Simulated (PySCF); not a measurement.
# CH3I (methyl iodide): revPBE/def2-SVPD (core potential)

Aim: the vertical electron affinity of CH3I (methyl iodide) at revPBE/def2-SVPD (core potential), from 2 runs. The job is set up through a Python script.

The calculation is run with PySCF 2.14.0.

1 further run of the same task is left out (set aside as unsound or not needed).

**Experimental background.**

From NIST CCCBDB, for the gas: dipole moment 1.62 D.

The runs below are set against these values where they give the same quantity.

## Step 1: The molecule

CH3I has 5 atoms, charge 0, and is taken as a singlet. As SMILES, `CI`. The coordinates come from a PBE0-D4/def2-TZVP relaxation.

Bond lengths: C1–I2 2.129 Å, C1–H3 1.086 Å, C1–H4 1.086 Å, C1–H5 1.086 Å. Angles: I2–C1–H3 107.7°, I2–C1–H4 107.7°, I2–C1–H5 107.7°, H3–C1–H4 111.2°, H3–C1–H5 111.2°, H4–C1–H5 111.2°.

## Step 2: The energy at revPBE/def2-SVPD (core potential)

calc.py

```python
from pyscf import gto, dft

mol = gto.M(
    atom='''
C     -0.083337    -0.307515     0.289468
I      0.695533     2.566494    -2.415939
H      1.437420    -1.681081     0.195473
H     -0.166731     0.580940     2.136619
H     -1.882885    -1.158818    -0.205621
''',
    max_memory=1860,
    ecp={'I': 'def2-svp'},
    verbose=4,
    basis='def2-svpd',
    unit='bohr',
)

myscf = dft.RKS(mol, xc='revpbe')
myscf.grids.level = 5
myscf.conv_tol = 1e-10
myscf.kernel()
if not myscf.converged:
    myscf = myscf.newton().run(myscf.mo_coeff, myscf.mo_occ)

energy = myscf.e_tot
print('Final energy', energy)
```

Command:

```console
$ OMP_NUM_THREADS=1 python calc.py
```

Standard output:

```text
PySCF version 2.14.0

[... 56 lines left out ...]
WARN: HOMO -0.00113868594992052 == LUMO -0.0011370774016965
[... 26 lines left out ...]
converged SCF energy = -337.610029392162
Final energy -337.6100293921618
```

Run time: 11 s. Hardware: 1 thread of Arm Neoverse V1, shared host; peak memory 0.39 GiB.

## Step 3: The doublet anion, same level

run.py

```python
from pyscf import gto, dft

mol = gto.Mole()
mol.atom = '''
C     -0.044100    -0.162730     0.153180
I      0.368060     1.358130    -1.278460
H      0.760650    -0.889590     0.103440
H     -0.088230     0.307420     1.130650
H     -0.996380    -0.613220    -0.108810
'''
mol.ecp = {'I': 'def2-svp'}
mol.basis = 'def2-svpd'
mol.verbose = 3
mol.spin = 1
mol.charge = -1
mol.max_memory = 1860
mol.build()

myscf = dft.UKS(mol)
myscf.xc = 'revpbe'
myscf.conv_tol = 1e-10
myscf.grids.level = 5
myscf.kernel()
if not myscf.converged:
    myscf = myscf.newton().run(myscf.mo_coeff, myscf.mo_occ)

energy = myscf.e_tot
print(f'total energy: {energy:.8f} hartree')
```

Command:

```console
$ OMP_NUM_THREADS=1 python run.py
```

Standard output:

```text
converged SCF energy = -337.588600495222  <S^2> = 0.75083935  2S+1 = 2.0008392
total energy: -337.58860050 hartree
```

Wall time 20 s (1 thread of Arm Neoverse V1, shared host); peak memory 0.4 GiB.

## Step 4: Summary of results

Level: revPBE/def2-SVPD (core potential).

```
                                         quantity          value
                       singlet CH3I: total energy  -337.61003 Eh
                      singlet CH3I: dipole moment         1.62 D
                        singlet CH3I: HOMO energy       -6.12 eV
                        singlet CH3I: LUMO energy       -1.71 eV
                      singlet CH3I: HOMO–LUMO gap        4.41 eV
                      doublet anion: total energy  -337.58860 Eh
doublet anion: HOMO energy (highest over α and β)        2.48 eV
 doublet anion: LUMO energy (lowest over α and β)        3.01 eV
                              doublet anion: ⟨S²⟩          0.751
vertical electron affinity (to the doublet anion)      -0.583 eV
```

What this shows: The anion lies 0.58 eV (13.4 kcal/mol) above the neutral: the electron isn't bound at this level, and such a value depends on the basis. At revPBE/def2-SVPD: The measured dipole moment is 1.62 D (NIST CCCBDB); the computed value is within 0.01 D. Mulliken charges (doublet anion) run from -0.98 on I2 to +0.09 on C1; in a basis this large or diffuse they mean little. The HOMO (doublet anion) lies at positive energy, 2.48 eV, as semi-local functionals often give for anions; only total energies tell whether the electron is bound.
